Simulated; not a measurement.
A first try at a convergence test of the k-point mesh of LiSb₃, space group Pm-3m, using the DFT code, driven from Python.

Contents of `lisb3.xyz`:
```text
4
Lattice="4.681021 0.0 0.0 0.0 4.681021 0.0 0.0 0.0 4.681021" Properties=species:S:1:pos:R:3 pbc="T T T"
Li    0.00000000    0.00000000    0.00000000
Sb    2.34051050    0.00000000    2.34051050
Sb    0.00000000    2.34051050    2.34051050
Sb    2.34051050    2.34051050    0.00000000
```

The cells in order, each with its output:

**Cell 1**
```python
import warnings

import dft
from tabulate import tabulate
```

**Cell 2**
```python
CUTOFF = 420
```

**Cell 3**
```python
warnings.simplefilter("ignore", dft.DeckWarning)
```

**Cell 4**
```python
xtal = dft.Crystal.from_extxyz("lisb3.xyz")
```

**Cell 5**
```python
len(xtal.resolved().sites)
```
Output:
```text
4
```

**Cell 6**
```python
setup = (
    xtal.calculation()
    .functional(dft.Functional.PBE)
    .occupations(dft.OccupationsMethod.FIXED)
    .basis(CUTOFF)
    .stress()
)

rows = []
for value in [(2, 2, 2), (4, 4, 4), (6, 6, 6)]:
    data = setup.kpoints(*value).run(threads=1).report
    rows.append((value, data["free_energy_ev"] / len(data["lattice"]["sites"]), data["n_iterations"], sum(data["stress_gpa"][i][i] for i in range(3)) / 3, data["n_kpoints"]))
```
Output:
```text
RunWarning: iter 1: σ=0 fill of 24 bands saw a band overlap (occupied 10.2673 eV > unoccupied 8.4480 eV) — on an unconverged iterate often a transient of an unconverged empty band; one that stands at [...]
RunWarning: a fill by count may have filled part of one level: at k-index 0 the highest filled band, 10.257644 eV, and the lowest empty band, 10.257644 eV, stand 7.105e-15 eV apart, within the [...]
RunWarning: the bands overlap at the fill by count (24 filled at each k-point of a channel): the highest filled level, 10.257644 eV at k-index 0, stands 1.7961 eV over the lowest empty one, 8.461555 [...]
```

**Cell 7**
```python
print(tabulate(rows, headers=["mesh", "F/atom (eV)", "iterations", "P (GPa)", "k-points"], floatfmt=".4f", tablefmt="grid"))

# the last row is the reference
for row in rows[:-1]:
    shift = 1000 * (row[1] - rows[-1][1])
    print(f"{row[0]}: {shift:+.2f} meV/atom" + ("  (within 5 meV)" if abs(shift) < 5 else ""))
```
Output:
```text
+-----------+---------------+--------------+-----------+------------+
| mesh      |   F/atom (eV) |   iterations |   P (GPa) |   k-points |
+===========+===============+==============+===========+============+
| (2, 2, 2) |    -4913.9428 |            9 |    2.0045 |          4 |
+-----------+---------------+--------------+-----------+------------+
| (4, 4, 4) |    -4914.3771 |            8 |    0.2804 |         10 |
+-----------+---------------+--------------+-----------+------------+
| (6, 6, 6) |    -4914.4490 |            7 |    0.1284 |         20 |
+-----------+---------------+--------------+-----------+------------+
(2, 2, 2): +506.20 meV/atom
(4, 4, 4): +71.93 meV/atom
```

The session ran to its end, but the result can't be trusted. Why?

The fault: fixed occupations, though the bands overlap at this level of theory. The correction:

```diff
--- before
+++ after
@@
 # %%
+FILLING = "fermi_dirac"
+WIDTH_EV = 0.1
 CUTOFF = 420
@@
     .functional(dft.Functional.PBE)
-    .occupations(dft.OccupationsMethod.FIXED)
+    .occupations(FILLING, width=WIDTH_EV)
     .basis(CUTOFF)
```

The cells in order, each with its output:

(earlier cells as before)

```python
FILLING = "fermi_dirac"
WIDTH_EV = 0.1
CUTOFF = 420
```

```python
warnings.simplefilter("ignore", dft.DeckWarning)
```

```python
xtal = dft.Crystal.from_extxyz("lisb3.xyz")
```

```python
len(xtal.resolved().sites)
```

    4

```python
setup = (
    xtal.calculation()
    .functional(dft.Functional.PBE)
    .occupations(FILLING, width=WIDTH_EV)
    .basis(CUTOFF)
    .stress()
)

rows = []
for value in [(2, 2, 2), (4, 4, 4), (6, 6, 6)]:
    data = setup.kpoints(*value).run(threads=1).report
    rows.append((value, data["free_energy_ev"] / len(data["lattice"]["sites"]), data["n_iterations"], sum(data["stress_gpa"][i][i] for i in range(3)) / 3, data["n_kpoints"]))
```

```python
print(tabulate(rows, headers=["mesh", "F/atom (eV)", "iterations", "P (GPa)", "k-points"], floatfmt=".4f", tablefmt="grid"))

# the last row is the reference
for row in rows[:-1]:
    shift = 1000 * (row[1] - rows[-1][1])
    print(f"{row[0]}: {shift:+.2f} meV/atom" + ("  (within 5 meV)" if abs(shift) < 5 else ""))
```

    +-----------+---------------+--------------+-----------+------------+
    | mesh      |   F/atom (eV) |   iterations |   P (GPa) |   k-points |
    +===========+===============+==============+===========+============+
    | (2, 2, 2) |    -4914.3060 |            8 |    1.4363 |          4 |
    +-----------+---------------+--------------+-----------+------------+
    | (4, 4, 4) |    -4914.5738 |            8 |    0.1536 |         10 |
    +-----------+---------------+--------------+-----------+------------+
    | (6, 6, 6) |    -4914.5985 |            8 |    0.2497 |         20 |
    +-----------+---------------+--------------+-----------+------------+
    (2, 2, 2): +292.42 meV/atom
    (4, 4, 4): +24.61 meV/atom

What to keep in mind:
- Pressure is positive in compression.
- This cell is a computed structure, which may not be the phase found in nature.
- Shifts are counted from the finest mesh, which is itself no proven limit.
- Run time: 4.9 s on 1 thread of Intel(R) Xeon(R) Processor @ 2.30GHz, on a shared host, peak memory 0.53 GiB.
